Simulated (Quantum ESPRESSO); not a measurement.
CdPbS2, 4 atoms in the cell. It takes space group R-3m (No. 166, trigonal). The conventional cell has a = 4.079 Å, b = 4.079 Å, c = 19.868 Å, α = 90.00°, β = 90.00°, γ = 120.00°. Pb (site symmetry -3m) is surrounded by 6 S at 2.98 Å. Cd (site symmetry -3m) has 6 S at 2.78 Å as nearest neighbours. Around S (site symmetry 3m) lie 3 Cd at 2.78 Å and 3 Pb at 2.98 Å. The cell comes from a database or a generator and needn't be the stable form of this composition.

- Program: Quantum ESPRESSO 7.5
- Task: band structure
- Functional: r2SCAN
- Potentials or basis: SG15 PBE 1.2
- Cutoff: 952 eV
- Density cutoff: 3810 eV
- k mesh: 5 × 5 × 5
- Occupations: fermi-dirac, width 0.05 eV
- Spin: no spin polarisation
- Symmetry: off
- Mixing beta: 0.5
- Most SCF iterations: 120
- SCF threshold: 1e-08 Ry

Potentials or basis: SG15 PBE 1.2.

Command:

```bash
$ OMP_NUM_THREADS=1 mpirun -n 2 pw.x -nk 2 -in pw.in > pw.out
$ OMP_NUM_THREADS=1 mpirun -n 2 pw.x -nk 2 -in bands.in > bands.out
```

Hardware: 2 MPI ranks on Intel(R) Xeon(R) 6975P-C (Granite Rapids) (shared host).

Problem. Estimate the wall time of this run.

Solution. It took 19 min on 2 MPI ranks on Intel(R) Xeon(R) 6975P-C (Granite Rapids) (shared host), peak memory 0.58 GiB a rank. Counts: scf iterations 11, k pools 2, bands 32, k points 63, g dense 50911.
